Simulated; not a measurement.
## Molecular dynamics of CaF₂

The input (input.yaml):

```yaml
accuracy: low
crystal:
  lattice:
    - [5.552522, 0.0, 0.0]
    - [0.0, 5.552522, 0.0]
    - [0.0, 0.0, 5.552522]
  atoms:
    - { symbol: Ca, position: [0.05833796, 0.30398397, 0.06223309] }
    - { symbol: F, position: [0.27362686, 0.26874425, 0.4385112] }
    - { symbol: F, position: [0.97094997, 0.82536917, 1.10469454] }
    - { symbol: Ca, position: [0.63493223, 0.64914933, -0.10154668] }
    - { symbol: F, position: [0.8439411, 0.91131378, 0.72774997] }
    - { symbol: F, position: [0.28569829, 0.54907811, 0.73867708] }
    - { symbol: Ca, position: [0.55077977, 0.05319737, 0.48464635] }
    - { symbol: F, position: [0.79837084, 0.34933553, 0.69994409] }
    - { symbol: F, position: [0.44783758, 1.02230952, -0.07328522] }
    - { symbol: Ca, position: [0.01181845, 0.63751927, 0.51268853] }
    - { symbol: F, position: [0.43788963, 0.69945598, 0.35090625] }
    - { symbol: F, position: [0.67077084, 0.33918721, 0.2144194] }
basis:
  ecutwfc: 420.0
kpoints:
  mp_grid: { grid: [3, 3, 3] }
hamiltonian:
  xc: pbe
  dispersion: d3bj
  pseudopotentials: { kind: paw, paw: { folder: soft_1 } }
scf:
  occupations: { method: fermi_dirac, width: 0.3 }
  lower_state_search: "off"
md:
  timestep: 3.0
  n_steps: 300
  ensemble: nvt_nose_hoover
  temperature: 2100.0
  initial_velocities: maxwell_boltzmann
  seed: 454864
  nose_hoover: { tau: 200.0, chain_length: 5 }
```

Command:

```bash
$ dft run input.yaml --threads 2 --pin off --max-ram 5120MiB --backend cpu --events-out ev --progress --plain --runs-dir out
```

It goes on from the last frame of an earlier run, with new velocities.

Output, in part (step lines):

```
md step     0: t =     0.00 fs  T =  2100.0 K  F+E_penalty+E_count = -13754.80939670 eV  E_kin = 2.985906 eV  conserved = -13751.82349072 eV  (12 SCF iters)
[... lines left out ...]
```

The steps, from the saved trajectory:

```
time (fs)  T (K)  potential energy less start (eV)  conserved less start (meV/atom)
        0   2100                             0.000                             0.00
       30   2946                            -1.225                            -0.61
       60   3091                            -1.520                            -0.30
       90   3347                            -2.098                            -0.91
      120   2312                            -0.903                            -0.35
      150   2185                            -0.957                             0.05
      180   3328                            -3.007                            -0.96
      210   2441                            -2.155                            -1.54
      240   2029                            -1.824                            -1.17
      270   3467                            -4.170                            -1.96
      300   2712                            -3.425                            -1.18
      330   2065                            -2.712                            -1.00
      360   2231                            -3.091                            -0.98
      390   2284                            -3.297                            -1.62
      420   2045                            -3.034                            -1.82
      450   2028                            -3.063                            -2.18
      480   1888                            -2.878                            -1.44
      510   1773                            -2.724                            -1.28
      540   1626                            -2.508                            -1.36
      570   2795                            -4.137                            -2.04
      600   2384                            -3.541                            -1.76
      630   1861                            -2.789                            -1.48
      660   2096                            -3.098                            -1.29
      690   1724                            -2.549                            -1.10
      720   2148                            -3.115                            -1.68
      750   3081                            -4.395                            -1.82
      780   2404                            -3.407                            -1.27
      810   2177                            -3.108                            -2.90
      840   2347                            -3.332                            -1.59
      870   1777                            -2.533                            -1.08
      900   2229                            -3.193                            -1.70
```

The run went to its last step. The conserved energy stayed within 3.2 meV per atom of its start (net change -1.7 meV per atom), so there is no drift, though single steps change it by up to 23 meV in the whole system, a sign of fast motions only just resolved. A run of 0.9 ps of so small a system gives no equilibrium averages. Limits of this set-up: coarse k mesh, low accuracy level.

Mean squared displacements from the first frame to the last, about the centre of mass: Ca 0.58 Å², F 2.86 Å².

Last frame:

```xyz
12
Lattice="5.5525 0.0000 0.0000 0.0000 5.5525 0.0000 0.0000 0.0000 5.5525" Properties=species:S:1:pos:R:3
Ca 0.318 0.743 0.068
F 1.862 2.268 1.371
F 7.187 4.876 7.056
Ca 2.620 3.659 -0.102
F 3.958 4.963 4.649
F 1.314 1.785 4.105
Ca 2.783 0.631 2.925
F 3.512 1.974 4.183
F 0.923 5.003 -1.452
Ca 0.251 3.498 2.627
F 4.743 5.305 2.057
F 4.868 2.654 0.940
```

Run time: 24 min on 2 threads of Intel(R) Xeon(R) Platinum 8259CL CPU @ 2.50GHz (Skylake/Cascade Lake), on a shared host, peak memory 0.64 GiB.
